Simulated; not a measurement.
**NbN: stress in a strained cell**

Aim: deform NbN (equal xx and yy strain of +3 %) and compute stress, forces and field gradients with LAPW, PAW and all-electron datasets made for the crystal.

Computed with an electronic-structure code (DFT PBE, scalar-relativistic, unless a step's input says otherwise).

## 1. The system as given

The structure is hexagonal, space group P6_3/mmc (No. 194). The conventional cell has a = 2.967 Å, b = 2.967 Å, c = 5.538 Å, α = 90.00°, β = 90.00°, γ = 120.00°. Nb (site symmetry -6m2) is surrounded by 6 N at 2.20 Å. N (site symmetry -3m) is surrounded by 6 Nb at 2.20 Å.

As a file:

```xyz
4
Lattice="2.9670 0.0000 0.0000 -1.4835 2.5695 0.0000 0.0000 0.0000 5.5380" Properties=species:S:1:pos:R:3 pbc="T T T"
Nb    0.0000    1.7130    1.3845
Nb    1.4835    0.8565    4.1535
N     0.0000    0.0000    0.0000
N     0.0000    0.0000    2.7690
```

Atoms are numbered in the order of the input: Nb1, Nb2, N3, N4.

## 2. After the deformation

Space group P6_3/mmc before, P6_3/mmc after.

## 3. All-electron LAPW

input.yaml

```yaml
crystal:
  lattice:
    - [3.0560111716, 0.0, 0.0]
    - [-1.5280055859, 2.6465833088, 0.0]
    - [0.0, 0.0, 5.538]
  atoms:
    - { symbol: Nb, position: [0.3333333333, 0.6666666667, 0.25] }
    - { symbol: Nb, position: [0.6666666667, 0.3333333333, 0.75] }
    - { symbol: "N", position: [0.0, 0.0, 0.0] }
    - { symbol: "N", position: [0.0, 0.0, 0.5] }
kpoints:
  mp_grid: { grid: [14, 14, 7] }
  band_path:
    path:
      - [0.0, 0.0, 0.0]
      - [0.5, 0.0, 0.0]
      - [0.3333333333, 0.3333333333, 0.0]
      - [0.0, 0.0, 0.0]
      - [0.0, 0.0, 0.5]
      - [0.5, 0.0, 0.5]
      - [0.3333333333, 0.3333333333, 0.5]
      - [0.0, 0.0, 0.5]
      - [0.5, 0.0, 0.5]
    npoints: 5
scf:
  occupations: { method: fermi_dirac, width: 0.05 }
hamiltonian:
  xc: pbe
  pseudopotentials: { kind: all_electron, lapw: { basis_error: 0.0005 } }
output:
  forces: true
  stress: true
  eigenvalues: true
```

On the command line:

```
> dft run input.yaml --threads 1 --pin off --max-ram 4096MiB --backend cpu --events-out ev --progress --plain --runs-dir out
```

The log of the run (excerpt; [...] marks lines left out):

```text
LAPW: plane waves up to 9.243 Å⁻¹, error target 5.0e-4 eV per atom; small_component_spin mean_spin; N in spheres of 1.022 Å, 7 of its electrons in bands, Dirac shells []; Nb in spheres of 1.221 Å, 31 of its electrons in bands, Dirac shells []
[...]
Pseudopotentials: kind: all_electron
Pseudopotential: Nb, LAPW, valence charge 31, Koelling and Harmon's equation, gaussian nucleus
Pseudopotential: N, LAPW, valence charge 7, Koelling and Harmon's equation, gaussian nucleus
Functional definition: PBE
[...]
Crystal: 4 atoms, lattice volume = 44.791 Å³
Basis set: ecut = 325.4664836136487 eV, 599 PW (Γ), exchange–correlation at level 2
Bands: 46, of which v1, the nominal top of the filled ones, is band 38 counted from 1 (37 counted from 0)
Symmetry: 24 space group operations
Space group: P63/mmc (ITA 194), of the structure as read, at distance tolerance 3.6e-5 Å
k-points: 96 of 1372
[...]
SCF iter   1: F=—  HF=-210882.569835 eV  |F-HF|=—  |Δ(HF+E_count)|=         —  Δρ=1.57e-1  dr2=1.39e1  ethr=1.83e-2  ⟨swp⟩=2.0  Hψ=28682  notcnv=0
[...]
the basis was enlarged: its passes take 1014.8 KiB over the memory plan, 1 of 1 planned eigensolver slots
[...]
SCF iter  10: F=-210876.073572 eV  HF=-210876.073572 eV  |F-HF|=2.80e-8  |Δ(HF+E_count)|=   2.79e-7  Δρ=5.94e-6  dr2=1.71e-8  ethr=1.05e-9  ⟨swp⟩=2.0  Hψ=13473  notcnv=0
[...]
NSCF: frozen V_eff on 41 k-points
SCF converged after 10 iterations
Free energy (F): -210876.073572 eV
[...]
E sigma→0 (E₀):  -210876.069846 eV
Entropy (-TS):   -0.007453 eV (-1.863 meV/atom)
Fermi energy:    20.866390 eV
[...]
--- Forces (eV/Å), atoms counted from 1 ---
  atom   1  Nb     0.00000000    -0.00000000     0.00000000
  atom   2  Nb     0.00000000     0.00000000     0.00000000
  atom   3  N      0.00000000     0.00000000     0.00000000
  atom   4  N      0.00000000     0.00000000    -0.00000000
[...]
--- Stress (GPa, compression-positive) ---
      -16.279647      -0.000000       0.000000
       -0.000000     -16.279647       0.000000
        0.000000       0.000000      -3.883717
  P = ⅓ Tr σ = -12.1477 GPa (-121.477 kbar)
--- Band table (eV; the first three rows and the last of 96) ---
[...]
```

Wall time 75 s (1 thread of Arm Neoverse V2, shared host); peak memory 0.74 GiB.

Read from it: pressure -12.15 GPa; no gap.

## 4. PAW with frozen cores

input.yaml

```yaml
crystal:
  lattice:
    - [3.0560111716, 0.0, 0.0]
    - [-1.5280055859, 2.6465833088, 0.0]
    - [0.0, 0.0, 5.538]
  atoms:
    - { symbol: Nb, position: [0.3333333333, 0.6666666667, 0.25] }
    - { symbol: Nb, position: [0.6666666667, 0.3333333333, 0.75] }
    - { symbol: "N", position: [0.0, 0.0, 0.0] }
    - { symbol: "N", position: [0.0, 0.0, 0.5] }
kpoints:
  mp_grid: { grid: [14, 14, 7] }
scf:
  occupations: { method: fermi_dirac, width: 0.05 }
hamiltonian:
  xc: pbe
  pseudopotentials: { kind: paw }
output:
  forces: true
  stress: true
  eigenvalues: true
  efg: { contact_densities: true }
```

On the command line:

```
> dft run input.yaml --threads 1 --pin off --max-ram 4096MiB --backend cpu --events-out ev --progress --plain --runs-dir out
```

The log of the run (excerpt; [...] marks lines left out):

```text
Nb: output.efg is read without spin–orbit coupling, which moves field gradients at and beside such atoms by some per cent and up to a factor of two; PAW files take it under magnetization.noncollinear and magnetization.spin_orbit
[...]
Pseudopotentials: kind: paw
Pseudopotential: Nb, paw, valence charge 13, recommended cutoff 420 eV (normal)
Pseudopotential: N, paw, valence charge 5, recommended cutoff 420 eV (normal)
Functional definition: PBE
[...]
Crystal: 4 atoms, lattice volume = 44.791 Å³
Basis set: ecut = 420 eV, 871 PW (Γ), exchange–correlation on 48×48×80 points (8 copies of the dense FFT grid, shifted against one another)
Bands: 22, of which v1, the nominal top of the filled ones, is band 18 counted from 1 (17 counted from 0)
Symmetry: 24 space group operations
Space group: P63/mmc (ITA 194), of the structure as read, at distance tolerance 3.6e-5 Å
k-points: 96 of 1372
[...]
--- Stress (GPa, compression-positive) ---
      -16.303070       0.000000       0.000000
       -0.000000     -16.303070       0.000000
        0.000000       0.000000      -3.858841
  P = ⅓ Tr σ = -12.1550 GPa (-121.550 kbar)
--- PAW observables at the nuclei: V_zz in 10²¹ V/m², potentials from the cell's mean, atoms counted from 1 ---
  atom   1  Nb V_zz =    +3.885513   η = 0.0000   by run symmetry: allowed
            electrostatic potential = -6143.939120 V   contact ρ = 540901.176529 e/Å³
  atom   2  Nb V_zz =    +3.885513   η = 0.0000   by run symmetry: allowed
            electrostatic potential = -6143.939120 V   contact ρ = 540901.176529 e/Å³
  atom   3  N  V_zz =    -1.177785   η = 0.0000   by run symmetry: allowed
            electrostatic potential = -524.706629 V   contact ρ = 1414.443803 e/Å³
  atom   4  N  V_zz =    -1.177785   η = 0.0000   by run symmetry: allowed
            electrostatic potential = -524.706629 V   contact ρ = 1414.443803 e/Å³
--- Band table (eV; the first three rows and the last of 96) ---
[... band rows left out ...]
[...]
```

Run time: 5 s. Hardware: 1 thread of Arm Neoverse V2, shared host; peak memory 0.39 GiB.

This run gives: pressure -12.15 GPa; no gap; Vzz Nb1 3.89 (η = 0.00), N3 -1.18 (η = 0.00) (10²¹ V/m²).

## 5. Datasets made for this crystal

Changes to input.yaml since step 4:

```diff
@@ -16,3 +16,3 @@
   xc: pbe
-  pseudopotentials: { kind: paw }
+  pseudopotentials: { kind: all_electron, datasets: crystal }
 output:
```

On the command line:

```
> dft run input.yaml --threads 1 --pin off --max-ram 4096MiB --backend cpu --events-out ev --progress --plain --runs-dir out
```

The log of the run (excerpt; [...] marks lines left out):

```text
[...]
band count auto-derived: 29 (N_el = 36.0; filled up to band 18; 22 by the electrons, moments and atoms)
Nb: output.efg is read without spin–orbit coupling, which moves field gradients at and beside such atoms by some per cent and up to a factor of two; PAW files take it under magnetization.noncollinear and magnetization.spin_orbit
[...]
Pseudopotentials: kind: all_electron
Pseudopotential: Nb, paw, valence charge 13, recommended cutoff 340 eV (normal), Koelling and Harmon's equation, gaussian nucleus
Pseudopotential: N, paw, valence charge 5, recommended cutoff 340 eV (normal), Koelling and Harmon's equation, gaussian nucleus
Functional definition: PBE
[...]
Crystal: 4 atoms, lattice volume = 44.791 Å³
Basis set: ecut = 340 eV, 659 PW (Γ), exchange–correlation on 40×40×72 points (8 copies of the dense FFT grid, shifted against one another)
[...]
--- Stress (GPa, compression-positive) ---
      -16.276454       0.000000       0.000000
        0.000000     -16.276454       0.000000
        0.000000       0.000000      -3.879885
  P = ⅓ Tr σ = -12.1443 GPa (-121.443 kbar)
--- PAW observables at the nuclei: V_zz in 10²¹ V/m², potentials from the cell's mean, atoms counted from 1 ---
  atom   1  Nb V_zz =    +3.926517   η = 0.0000   by run symmetry: allowed
            electrostatic potential = -6144.041010 V   contact ρ = 540961.064331 e/Å³
  atom   2  Nb V_zz =    +3.926517   η = 0.0000   by run symmetry: allowed
            electrostatic potential = -6144.041010 V   contact ρ = 540961.064331 e/Å³
  atom   3  N  V_zz =    -1.168886   η = 0.0000   by run symmetry: allowed
            electrostatic potential = -524.762899 V   contact ρ = 1414.704864 e/Å³
  atom   4  N  V_zz =    -1.168886   η = 0.0000   by run symmetry: allowed
            electrostatic potential = -524.762899 V   contact ρ = 1414.704864 e/Å³
--- Band table (eV; the first three rows and the last of 96) ---
[... band rows left out ...]
[...]
```

Wall time 23 s (1 thread of Arm Neoverse V2, shared host); peak memory 0.77 GiB.

Result: pressure -12.14 GPa; no gap; Vzz Nb1 3.93 (η = 0.00), N3 -1.17 (η = 0.00) (10²¹ V/m²).

## 6. Side by side

Stress (GPa, compression positive):

| method | xx | yy | zz | yz | xz | xy |
| --- | --- | --- | --- | --- | --- | --- |
| LAPW | -16.28 | -16.28 | -3.88 | 0.00 | 0.00 | 0.00 |
| PAW | -16.30 | -16.30 | -3.86 | 0.00 | 0.00 | 0.00 |
| crystal datasets | -16.28 | -16.28 | -3.88 | 0.00 | 0.00 | 0.00 |

| method | pressure (GPa) | Vzz Nb1 (10²¹ V/m²) | Vzz N3 (10²¹ V/m²) | SCF cycles, all passes |
| --- | --- | --- | --- | --- |
| LAPW | -12.15 | – | – | 10 |
| PAW | -12.15 | 3.89 | -1.18 | 6 |
| crystal datasets | -12.14 | 3.93 | -1.17 | 9 |

## 7. What came out

| quantity | value |
| --- | --- |
| pressure | LAPW -12.15, PAW -12.15, crystal datasets -12.14 GPa |
| largest shear or deviatoric stress (LAPW) | 8.26 GPa |

In words: The largest part of the stress beyond the pressure is 8.26 GPa in size, in the zz component; the atoms are carried along and not relaxed. No run of the undeformed cell stands beside it, so the pressure holds what the given cell had before the change. PAW: stress within 0.02 GPa of LAPW. Crystal datasets: stress within 0.01 GPa of LAPW.
